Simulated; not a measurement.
# C2H7MgN: one molecule under many settings

Aim: run C2H7MgN under a spread of inputs, and see what each costs and gives.

Method: the settings change from run to run; program: unnamed code, Gaussian basis.

**1. The relaxed structure**

The structure was relaxed beforehand with PBE0-D4 in a triple-zeta def2 set.

SMILES `C[CH2][Mg][NH2]`, 11 atoms, charge 0, spin multiplicity 1.

Atoms are counted from 1 here; the program's logs count them from 0.

Bond lengths: C1–C2 1.530 Å, C1–H5 1.094 Å, C1–H6 1.097 Å, C1–H7 1.094 Å, C2–Mg3 2.097 Å, C2–H8 1.098 Å, C2–H9 1.098 Å, Mg3–N4 1.893 Å, N4–H10 1.009 Å, N4–H11 1.009 Å. Angles: C2–C1–H5 112.1°, C2–C1–H6 112.6°, C2–C1–H7 112.1°, H5–C1–H6 106.6°, H5–C1–H7 106.5°, H6–C1–H7 106.6°, C1–C2–Mg3 116.8°, C1–C2–H8 109.6°, C1–C2–H9 109.6°, Mg3–C2–H8 107.8°, Mg3–C2–H9 107.8°, H8–C2–H9 104.7°, C2–Mg3–N4 179.8°, Mg3–N4–H10 126.6°, Mg3–N4–H11 126.6°, H10–N4–H11 106.8°.

**2. PBE0-DH/aug-cc-pVTZ**

This run has atoms shaken by 0.03 Å, a grid of angular degree 47.

in.yaml

```yaml
crystal:
  periodic: [false, false, false]
  atoms:
    - {symbol: C, position_ang: [-1.261137, 1.110193, 0.772165]}
    - {symbol: C, position_ang: [-0.350026, -0.023030, 1.050383]}
    - {symbol: Mg, position_ang: [0.813268, -0.703254, -0.542954]}
    - {symbol: N, position_ang: [1.929833, -1.296275, -1.921790]}
    - {symbol: H, position_ang: [-1.997276, 0.891381, 0.021483]}
    - {symbol: H, position_ang: [-1.930269, 1.423843, 1.748307]}
    - {symbol: H, position_ang: [-0.821888, 2.076578, 0.434428]}
    - {symbol: H, position_ang: [-0.880245, -0.904400, 1.502998]}
    - {symbol: H, position_ang: [0.286172, 0.275783, 1.881925]}
    - {symbol: H, position_ang: [1.626001, -2.013269, -2.612819]}
    - {symbol: H, position_ang: [2.787500, -1.005244, -2.212919]}
basis:
  gaussian: {orbitals: aug-cc-pVTZ, final_grid: {core_spheres: 20, valence_spheres: 16, degree: 47}}
hamiltonian: {xc: {name: PBE0-DH}}
```

Command:

```
dft run in.yaml --threads 4 --pin off --events-out ev --progress --plain --max-ram 10444MiB
```

Standard output:

```text
Functional definition: PBE0-DH
  name "PBE0-DH"
  cite "Brémond & Adamo, J. Chem. Phys. 135, 024106 (2011) doi:10.1063/1.3604569"
  cite "Perdew, Burke & Ernzerhof, Phys. Rev. Lett. 77, 3865 (1996) doi:10.1103/PhysRevLett.77.3865"
  parameter a = 1/2
  parameter c = 1/8
  exchange = (1 - a)*pbe_x + a*exact_x
  correlation = (1 - c)*pbe_c + c*(mp2_os + mp2_ss)
1951 factors; integrals over basis functions are off by at most 9.0e-4 eV
mean field evaluation 1: about -9100.8750 eV, gradient 7.7e1 eV
mean field evaluation 2: about -9100.9175 eV, gradient 7.7e1 eV
mean field evaluation 4: about -9113.3649 eV, gradient 8.0e0 eV
mean field evaluation 8: about -9113.5083 eV, gradient 3.3e-1 eV
mean field evaluation 16: about -9113.5087 eV, gradient 6.8e-5 eV
mean field -9113.50867314 eV, -334.9152663798 hartree, gradient 3.1e-6 eV, S^2 0.000000; 0 other end points of the search recorded, 0 dependent functions left out
4 core orbitals not correlated: weight in the atoms' cores, before any rotation towards them, 1.000 or more for the frozen orbitals, at most 0.000 for the correlated occupied ones
reference -9113.50870839 eV, -334.9152676751 hartree; 15, 15 occupied and 330, 330 virtual orbitals, 1951 factors
second order -22.11038754 eV of doubles, -0.00000000 eV of singles
Total energy: -9116.27250683 eV, -335.0168353945 hartree
```

Wall time 15 s (4 threads of Arm Neoverse V2, shared host); peak memory 1.4 GiB.

**3. r2SCAN50/def2-SVP**

Options: high accuracy.

in.yaml

```yaml
crystal:
  periodic: [false, false, false]
  atoms:
    - {symbol: C, position_ang: [-1.321611, 1.147925, 0.787864]}
    - {symbol: C, position_ang: [-0.356160, -0.002885, 1.079854]}
    - {symbol: Mg, position_ang: [0.809958, -0.686257, -0.522815]}
    - {symbol: N, position_ang: [1.866540, -1.308414, -1.965276]}
    - {symbol: H, position_ang: [-2.051493, 0.886154, 0.015500]}
    - {symbol: H, position_ang: [-1.896024, 1.450667, 1.672045]}
    - {symbol: H, position_ang: [-0.799866, 2.042099, 0.432849]}
    - {symbol: H, position_ang: [-0.915110, -0.859807, 1.477473]}
    - {symbol: H, position_ang: [0.324738, 0.285305, 1.891133]}
    - {symbol: H, position_ang: [1.625020, -2.041537, -2.615878]}
    - {symbol: H, position_ang: [2.779507, -0.970250, -2.232151]}
basis:
  gaussian: {orbitals: def2-SVP}
hamiltonian: {xc: {name: r2SCAN50}}
accuracy: high
output: {forces: true}
```

Same command.

Standard output:

```text
Functional definition: r2SCAN50
  name "r2SCAN50"
  cite "Bursch, Neugebauer, Ehlert & Grimme, J. Chem. Phys. 156, 134105 (2022) doi:10.1063/5.0086040"
  cite "Furness, Kaplan, Ning, Perdew & Sun, J. Phys. Chem. Lett. 11, 8208 (2020) doi:10.1021/acs.jpclett.0c02405"
  cite "Furness, Kaplan, Ning, Perdew & Sun, J. Phys. Chem. Lett. 11, 9248 (2020) doi:10.1021/acs.jpclett.0c03077"
  parent r2scan
  parameter a = 0.5
  parameter k0 = 0.174
  parameter k1 = 0.065
  parameter a1 = 4.9479
  exchange = (1 - a)*r2scan_x(k0 = k0, k1 = k1, a1 = a1) + a*exact_x
  correlation = r2scan_c
2272 factors; integrals over basis functions are off by at most 2.3e-8 eV
mean field evaluation 1: about -9105.1933 eV, gradient 6.1e1 eV
mean field evaluation 2: about -9104.1089 eV, gradient 6.3e1 eV
mean field evaluation 4: about -9113.6346 eV, gradient 2.5e0 eV
mean field evaluation 8: about -9114.1602 eV, gradient 2.7e-1 eV
mean field evaluation 16: about -9114.1606 eV, gradient 6.8e-5 eV
mean field -9114.16059295 eV, -334.9392239909 hartree, gradient 4.0e-8 eV, S^2 0.000000; 0 other end points of the search recorded, 0 dependent functions left out
the calculation of the forces begins
reference -9114.16059364 eV, -334.9392240163 hartree; 19, 19 occupied and 76, 76 virtual orbitals, 2272 factors
Total energy: -9114.16059364 eV, -334.9392240163 hartree
Atom 0 at    -1.321611     1.147925     0.787864 Å, force     0.112840    -0.153330     0.086174 eV/Å
Atom 1 at    -0.356160    -0.002885     1.079854 Å, force    -0.093948     0.136484    -0.095766 eV/Å
Atom 2 at     0.809958    -0.686257    -0.522815 Å, force     0.066403    -0.037343    -0.095429 eV/Å
Atom 3 at     1.866540    -1.308414    -1.965276 Å, force    -0.015153     0.008617     0.021436 eV/Å
Atom 4 at    -2.051493     0.886154     0.015500 Å, force     0.015883     0.013021     0.022910 eV/Å
Atom 5 at    -1.896024     1.450667     1.672045 Å, force     0.021380    -0.004793    -0.051039 eV/Å
Atom 6 at    -0.799866     2.042099     0.432849 Å, force    -0.020317    -0.020388     0.010870 eV/Å
Atom 7 at    -0.915110    -0.859807     1.477473 Å, force    -0.006436     0.027481     0.022215 eV/Å
Atom 8 at     0.324738     0.285305     1.891133 Å, force    -0.033330     0.002675     0.013274 eV/Å
Atom 9 at     1.625020    -2.041537    -2.615878 Å, force     0.067684     0.098599     0.063076 eV/Å
Atom 10 at     2.779507    -0.970250    -2.232151 Å, force    -0.115005    -0.071023     0.002280 eV/Å
Dipole moment:     0.074556    -0.057975    -0.063292 e Å
```

Run time: 7 s. Hardware: 4 threads of Arm Neoverse V2, shared host; peak memory 0.43 GiB.

Largest force 0.209 eV/Å, dipole 0.55 D.

**4. LC-wPBE/def2-SVP**

This run has density fitting with def2-universal-jkfit.

Edit in.yaml of step 3 so:

```diff
@@ -15,5 +15,4 @@
 basis:
-  gaussian: {orbitals: def2-SVP}
-hamiltonian: {xc: {name: r2SCAN50}}
-accuracy: high
+  gaussian: {orbitals: def2-SVP, fitting: {mean_field: def2-universal-jkfit}}
+hamiltonian: {xc: {name: LC-wPBE}}
 output: {forces: true}
```

Same command.

Standard output:

```text
Functional definition: LC-wPBE
  name "LC-wPBE"
  cite "Vydrov & Scuseria, J. Chem. Phys. 125, 234109 (2006) doi:10.1063/1.2409292"
  cite "Heyd & Scuseria, J. Chem. Phys. 120, 7274 (2004) doi:10.1063/1.1668634"
  cite "Ernzerhof & Perdew, J. Chem. Phys. 109, 3313 (1998) doi:10.1063/1.476928"
  cite "Perdew, Burke & Ernzerhof, Phys. Rev. Lett. 77, 3865 (1996) doi:10.1103/PhysRevLett.77.3865"
  parent pbe
  parameter omega = 0.4/bohr
  exchange = pbe_x_sr(omega) + exact_x_lr(omega)
  correlation = pbe_c
465 factors; integrals over basis functions are off by at most 2.4e-1 eV
465 factors; integrals over basis functions are off by at most 1.4e-3 eV
mean field evaluation 1: about -9106.7922 eV, gradient 5.7e1 eV
mean field evaluation 2: about -9108.0193 eV, gradient 5.3e1 eV
mean field evaluation 4: about -9114.0004 eV, gradient 2.0e0 eV
mean field evaluation 8: about -9114.0157 eV, gradient 1.0e-1 eV
mean field evaluation 16: about -9114.0158 eV, gradient 1.4e-5 eV
mean field -9114.01576656 eV, -334.9339017192 hartree, gradient 1.4e-5 eV, S^2 0.000000; 0 other end points of the search recorded, 0 dependent functions left out
the calculation of the forces begins
reference -9114.01576656 eV, -334.9339017195 hartree; 19, 19 occupied and 76, 76 virtual orbitals, 465 factors
Total energy: -9114.01576656 eV, -334.9339017195 hartree
Atom 0 at    -1.321611     1.147925     0.787864 Å, force     0.143562    -0.192424     0.102322 eV/Å
Atom 1 at    -0.356160    -0.002885     1.079854 Å, force     0.045452     0.069082    -0.326977 eV/Å
Atom 2 at     0.809958    -0.686257    -0.522815 Å, force    -0.024074     0.018329     0.021521 eV/Å
Atom 3 at     1.866540    -1.308414    -1.965276 Å, force    -0.173434     0.101032     0.239574 eV/Å
Atom 4 at    -2.051493     0.886154     0.015500 Å, force    -0.169308    -0.047429    -0.170781 eV/Å
Atom 5 at    -1.896024     1.450667     1.672045 Å, force    -0.113944     0.065602     0.159834 eV/Å
Atom 6 at    -0.799866     2.042099     0.432849 Å, force     0.105679     0.206553    -0.079060 eV/Å
Atom 7 at    -0.915110    -0.859807     1.477473 Å, force    -0.135359    -0.171685     0.117834 eV/Å
Atom 8 at     0.324738     0.285305     1.891133 Å, force     0.123807     0.067717     0.204331 eV/Å
Atom 9 at     1.625020    -2.041537    -2.615878 Å, force    -0.059696    -0.205425    -0.186948 eV/Å
Atom 10 at     2.779507    -0.970250    -2.232151 Å, force     0.257315     0.088647    -0.081650 eV/Å
Dipole moment:     0.084373    -0.063488    -0.077426 e Å
```

Wall time 0.9 s (4 threads of Arm Neoverse V2, shared host); peak memory 0.4 GiB.

Largest force 0.337 eV/Å, dipole 0.63 D.

**5. r2SCAN0/x2c-TZVPPall**

Options: D4 dispersion, high accuracy.

Edit in.yaml of step 4 so:

```diff
@@ -15,4 +15,4 @@
 basis:
-  gaussian: {orbitals: def2-SVP, fitting: {mean_field: def2-universal-jkfit}}
-hamiltonian: {xc: {name: LC-wPBE}}
-output: {forces: true}
+  gaussian: {orbitals: x2c-TZVPPall}
+hamiltonian: {xc: {name: r2SCAN0}, dispersion: d4}
+accuracy: high
```

Launched as before.

Standard output:

```text
Functional definition: r2SCAN0
  name "r2SCAN0"
  cite "Bursch, Neugebauer, Ehlert & Grimme, J. Chem. Phys. 156, 134105 (2022) doi:10.1063/5.0086040"
  cite "Furness, Kaplan, Ning, Perdew & Sun, J. Phys. Chem. Lett. 11, 8208 (2020) doi:10.1021/acs.jpclett.0c02405"
  cite "Furness, Kaplan, Ning, Perdew & Sun, J. Phys. Chem. Lett. 11, 9248 (2020) doi:10.1021/acs.jpclett.0c03077"
  parent r2scan
  parameter a = 0.25
  parameter k0 = 0.174
  parameter k1 = 0.065
  parameter a1 = 4.9479
  exchange = (1 - a)*r2scan_x(k0 = k0, k1 = k1, a1 = a1) + a*exact_x
  correlation = r2scan_c
4042 factors; integrals over basis functions are off by at most 1.5e-7 eV
mean field evaluation 1: about -9115.5020 eV, gradient 8.4e1 eV
mean field evaluation 2: about -9098.1884 eV, gradient 1.1e2 eV
mean field evaluation 4: about -9130.5547 eV, gradient 8.2e0 eV
mean field evaluation 8: about -9130.8067 eV, gradient 3.6e-1 eV
mean field evaluation 16: about -9130.8070 eV, gradient 3.2e-5 eV
mean field -9130.80702249 eV, -335.5509689934 hartree, gradient 6.5e-8 eV, S^2 0.000000; 0 other end points of the search recorded, 0 dependent functions left out
reference -9130.80702357 eV, -335.5509690330 hartree; 19, 19 occupied and 204, 204 virtual orbitals, 4042 factors
Total energy: -9130.85040147 eV, -335.5525631415 hartree
Relativity: scalar
```

Run time: 15 s. Hardware: 4 threads of Arm Neoverse V2, shared host; peak memory 1.4 GiB.

**6. B3LYP/pcseg-2**

This run has D3(BJ) with three-body dispersion.

Edit in.yaml of step 5 so:

```diff
@@ -15,4 +15,3 @@
 basis:
-  gaussian: {orbitals: x2c-TZVPPall}
-hamiltonian: {xc: {name: r2SCAN0}, dispersion: d4}
-accuracy: high
+  gaussian: {orbitals: pcseg-2}
+hamiltonian: {xc: {name: B3LYP}, dispersion: d3bjatm}
```

Launched as before.

Standard output:

```text
Functional definition: B3LYP
  name "B3LYP"
  cite "Stephens, Devlin, Chabalowski & Frisch, J. Phys. Chem. 98, 11623 (1994) doi:10.1021/j100096a001"
  cite "Becke, Phys. Rev. A 38, 3098 (1988) doi:10.1103/PhysRevA.38.3098"
  cite "Lee, Yang & Parr, Phys. Rev. B 37, 785 (1988) doi:10.1103/PhysRevB.37.785"
  cite "Vosko, Wilk & Nusair, Can. J. Phys. 58, 1200 (1980) doi:10.1139/p80-159"
  parameter a0 = 0.2
  parameter ax = 0.72
  parameter ac = 0.81
  exchange = (1 - a0 - ax)*slater_x + ax*b88_x + a0*exact_x
  correlation = (1 - ac)*vwn_rpa_c + ac*lyp_c
1053 factors; their error is unknown
mean field evaluation 1: about -9104.0109 eV, gradient 9.9e1 eV
mean field evaluation 2: about -9055.6073 eV, gradient 1.5e2 eV
mean field evaluation 4: about -9124.8612 eV, gradient 1.6e1 eV
mean field evaluation 8: about -9125.4567 eV, gradient 1.7e-1 eV
mean field evaluation 16: about -9125.4775 eV, gradient 4.6e-5 eV
mean field -9125.47748801 eV, -335.3551122137 hartree, gradient 4.6e-5 eV, S^2 0.000000; 0 other end points of the search recorded, 0 dependent functions left out
reference -9125.47779942 eV, -335.3551236577 hartree; 19, 19 occupied and 188, 188 virtual orbitals, 1053 factors
Total energy: -9125.78435304 eV, -335.3663892955 hartree
```

Run time: 1.6 s. Hardware: 4 threads of Arm Neoverse V2, shared host; peak memory 0.4 GiB.

(Continued in part 2 of 2.)
